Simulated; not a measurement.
# BH7OSi2: trial inputs and their diagnosis

Aim: try 3 inputs for BH7OSi2 as typed, read how each ends, and find what has to change.

Computed with an electronic-structure code, Gaussian basis. Level: the settings change from run to run.

### Step 1. The molecule

An earlier PBE0-D4 in a triple-zeta def2 set relaxation fixed the geometry.

SMILES `B[SiH2][SiH2]O`, 11 atoms, charge 0, spin multiplicity 1.

Atoms are counted from 1 here; the program's logs count them from 0.

Bond lengths: B1–Si2 1.990 Å, B1–H5 1.195 Å, B1–H6 1.195 Å, Si2–Si3 2.364 Å, Si2–H7 1.490 Å, Si2–H8 1.493 Å, Si3–O4 1.653 Å, Si3–H9 1.483 Å, Si3–H10 1.492 Å, O4–H11 0.958 Å. Angles: Si2–B1–H5 120.9°, Si2–B1–H6 121.0°, H5–B1–H6 117.9°, B1–Si2–Si3 105.7°, B1–Si2–H7 114.7°, B1–Si2–H8 113.8°, Si3–Si2–H7 107.6°, Si3–Si2–H8 106.1°, H7–Si2–H8 108.5°, Si2–Si3–O4 111.6°, Si2–Si3–H9 111.0°, Si2–Si3–H10 108.8°, O4–Si3–H9 105.5°, O4–Si3–H10 111.2°, H9–Si3–H10 108.6°, Si3–O4–H11 117.4°.

### Step 2. Input 1

in.yaml

```yaml
crystal:
  periodic: [false, false, false]
  atoms:
    - {symbol: B, position_ang: [-2.581988, 4.164820, -0.337022]}
    - {symbol: Si, position_ang: [-1.954493, -0.084066, -1.186406]}
    - {symbol: Si, position_ang: [2.372364, -1.406314, 1.378755]}
    - {symbol: O, position_ang: [3.233495, -4.898865, 0.845238]}
    - {symbol: H, position_ang: [-1.403798, 6.019684, -1.782197]}
    - {symbol: H, position_ang: [-3.984775, 4.938017, 1.748846]}
    - {symbol: H, position_ang: [-4.360733, -2.055733, -0.153428]}
    - {symbol: H, position_ang: [-1.366188, -0.727963, -4.353510]}
    - {symbol: H, position_ang: [1.963941, -1.092373, 4.601359]}
    - {symbol: H, position_ang: [4.809305, 0.577705, 0.431502]}
    - {symbol: H, position_ang: [3.416969, -5.560094, -1.147596]}
basis:
  gaussian: {orbitals: aug-cc-pVTZ}
hamiltonian: {xc: {name: HF}}
```

On the command line:

```
dft run in.yaml --threads 2 --pin off --events-out ev --progress --plain --max-ram 4352MiB
```

What it wrote:

```text
Functional definition: HF
  name "HF"
  cite "Fock, Z. Phys. 61, 126 (1930) doi:10.1007/BF01340294"
  parent pbe
  exchange = exact_x
  correlation = 0
1845 factors; their error is unknown
mean field evaluation 1: about -18474.6314 eV, gradient 7.0e1 eV
mean field evaluation 2: about -18130.7120 eV, gradient 1.7e2 eV
mean field evaluation 4: about -18491.5883 eV, gradient 2.7e1 eV
mean field evaluation 8: about -18487.4967 eV, gradient 3.6e1 eV
mean field evaluation 16: about -18474.6314 eV, gradient 7.0e1 eV
mean field evaluation 32: about -18497.9040 eV, gradient 9.8e0 eV
mean field evaluation 64: about -18499.2987 eV, gradient 4.8e-1 eV
mean field evaluation 96: about -18496.9463 eV, gradient 2.5e1 eV
mean field evaluation 128: about -18496.3665 eV, gradient 5.3e0 eV
mean field evaluation 160: about -18495.0764 eV, gradient 1.1e1 eV
mean field evaluation 192: about -18496.0822 eV, gradient 5.5e0 eV
mean field evaluation 224: about -18490.3916 eV, gradient 1.1e1 eV
mean field evaluation 256: about -18489.7763 eV, gradient 9.8e0 eV
mean field evaluation 288: about -18493.1473 eV, gradient 8.8e0 eV
mean field evaluation 320: about -18491.7202 eV, gradient 1.1e1 eV
mean field evaluation 352: about -18490.2581 eV, gradient 8.8e0 eV
Error: SIGTERM received: run cancelled behind 355 evaluations of the mean field
```

Run time: 91 s. Hardware: 2 threads of Arm Neoverse V1, shared host.

What is wrong: The run hit its time limit. The geometry is stretched to more than twice its size. The shortest distance is 2.11 Å (O4–H11), against 0.96 Å in the relaxed molecule. Cure: use the relaxed coordinates.

### Step 3. Input 2

in.yaml

```yaml
crystal:
  periodic: [false, false, false]
  atoms:
    - {symbol: B, position_ang: [-1.173631, 1.893100, -0.153192]}
    - {symbol: Si, position_ang: [-0.888406, -0.038212, -0.539275]}
    - {symbol: Si, position_ang: [1.078347, -0.639234, 0.626707]}
    - {symbol: O, position_ang: [1.469771, -2.226757, 0.384199]}
    - {symbol: H, position_ang: [-0.638090, 2.736220, -0.810089]}
    - {symbol: H, position_ang: [-1.811261, 2.244553, 0.794930]}
    - {symbol: H, position_ang: [-1.982151, -0.934424, -0.069740]}
    - {symbol: H, position_ang: [-0.620994, -0.330892, -1.978868]}
    - {symbol: H, position_ang: [0.892701, -0.496533, 2.091527]}
    - {symbol: H, position_ang: [2.186048, 0.262593, 0.196137]}
    - {symbol: H, position_ang: [1.553168, -2.527315, -0.521635]}
basis:
  gaussian: {orbitals: def2-TZVPP}
hamiltonian: {xc: {name: HF}}
correlation: {method: mp2, frozen_orbitals: {B: 9}}
output: {forces: true}
```

The command is unchanged.

What it wrote:

```text
Functional definition: HF
  name "HF"
  cite "Fock, Z. Phys. 61, 126 (1930) doi:10.1007/BF01340294"
  parent pbe
  exchange = exact_x
  correlation = 0
Error: "frozen_orbitals" has no count for Si
```

Wall time 0.05 s (2 threads of Arm Neoverse V1, shared host).

**Diagnosis.** Refused before any calculation. Frozen orbitals are typed for one element alone, and the program wants a count for each. To mend it, leave frozen_orbitals out, or give every element a count that its core really has.

### Step 4. Input 3

in.yaml

```yaml
crystal:
  periodic: [false, false, false]
  atoms:
    - {symbol: B, position_ang: [-1.173631, 1.893100, -0.153192]}
    - {symbol: Si, position_ang: [-0.888406, -0.038212, -0.539275]}
    - {symbol: Si, position_ang: [1.078347, -0.639234, 0.626707]}
    - {symbol: O, position_ang: [1.469771, -2.226757, 0.384199]}
    - {symbol: H, position_ang: [-0.638090, 2.736220, -0.810089]}
    - {symbol: H, position_ang: [-1.811261, 2.244553, 0.794930]}
    - {symbol: H, position_ang: [-1.982151, -0.934424, -0.069740]}
    - {symbol: H, position_ang: [-0.620994, -0.330892, -1.978868]}
    - {symbol: H, position_ang: [0.892701, -0.496533, 2.091527]}
    - {symbol: H, position_ang: [1.553168, -2.227315, -0.221635]}
    - {symbol: H, position_ang: [1.553168, -2.527315, -0.521635]}
basis:
  gaussian: {orbitals: def2-mTZVPP, final_grid: {core_spheres: 5, valence_spheres: 4, degree: 11}}
hamiltonian: {xc: {name: BHLYP}, dispersion: d4, pseudopotentials: {relativity: none}}
output: {forces: true}
```

Launched as before.

What it wrote:

```text
Functional definition: BHLYP
  name "BHLYP"
  cite "Becke, J. Chem. Phys. 98, 1372 (1993) doi:10.1063/1.464304"
  cite "Becke, Phys. Rev. A 38, 3098 (1988) doi:10.1103/PhysRevA.38.3098"
  cite "Lee, Yang & Parr, Phys. Rev. B 37, 785 (1988) doi:10.1103/PhysRevB.37.785"
  parameter a = 0.5
  exchange = (1 - a)*b88_x + a*exact_x
  correlation = lyp_c
1231 factors; integrals over basis functions are off by at most 1.5e-3 eV
mean field evaluation 1: about -18563.2846 eV, gradient 4.8e1 eV
mean field evaluation 2: about -18564.7664 eV, gradient 4.2e1 eV
mean field evaluation 4: about -18568.1945 eV, gradient 1.7e0 eV
mean field evaluation 8: about -18568.2159 eV, gradient 2.0e-1 eV
mean field evaluation 16: about -18568.2170 eV, gradient 6.1e-4 eV
mean field -18568.21697322 eV, -682.3693877764 hartree, gradient 4.3e-5 eV, S^2 0.000000; 0 other end points of the search recorded, 0 dependent functions left out
the calculation of the forces begins
reference -18568.21719947 eV, -682.3693960908 hartree; 24, 24 occupied and 108, 108 virtual orbitals, 1231 factors
Total energy: -18571.24110906 eV, -682.4805227187 hartree
Atom 0 at    -1.173631     1.893100    -0.153192 Å, force     0.000726     0.202514     0.107784 eV/Å
Atom 1 at    -0.888406    -0.038212    -0.539275 Å, force    -0.163174    -0.769567     0.445329 eV/Å
Atom 2 at     1.078347    -0.639234     0.626707 Å, force     0.230086     6.818967    -0.192480 eV/Å
Atom 3 at     1.469771    -2.226757     0.384199 Å, force   -17.368711   -32.563535   105.902495 eV/Å
Atom 4 at    -0.638090     2.736220    -0.810089 Å, force    -0.145317    -0.227951     0.183929 eV/Å
Atom 5 at    -1.811261     2.244553     0.794930 Å, force     0.133371    -0.120626    -0.257823 eV/Å
Atom 6 at    -1.982151    -0.934424    -0.069740 Å, force    -0.121545     0.316981    -0.334608 eV/Å
Atom 7 at    -0.620994    -0.330892    -1.978868 Å, force    -0.074544     0.099874     0.375133 eV/Å
Atom 8 at     0.892701    -0.496533     2.091527 Å, force    -0.441099    -0.370978    -0.197443 eV/Å
Atom 9 at     1.553168    -2.227315    -0.221635 Å, force    23.958787   487.588553   303.180561 eV/Å
Atom 10 at     1.553168    -2.527315    -0.521635 Å, force    -6.008578  -460.974233  -409.212877 eV/Å
Dipole moment:     0.093990    -0.724953    -0.237289 e Å
```

Run time: 2.7 s. Hardware: 2 threads of Arm Neoverse V1, shared host.

**Diagnosis.** The run converged, but a converged run isn't a right one. One atom was put on top of another. The shortest distance is 0.42 Å (H10–H11), against 0.96 Å in the relaxed molecule. Its energy is no property of the relaxed molecule. To mend it, restore the atom's position.

### Step 5. How the tries ended

```csv
input,level,ended,cause,time
1,HF/aug-cc-pVTZ,timeout,the geometry is stretched to more than twice its size,91 s
2,MP2/def2-TZVPP,refused,"frozen orbitals are typed for one element alone, and the program wants a count for each",0.05 s
3,BHLYP/def2-mTZVPP,converged,one atom was put on top of another,2.7 s
```

**Reading.** 1 timeout, 1 refused, 1 converged. A refusal costs next to no computing time. The dangerous case is the input that converges on a wrong geometry, charge, spin, basis or grid: often only a look at the input shows it.
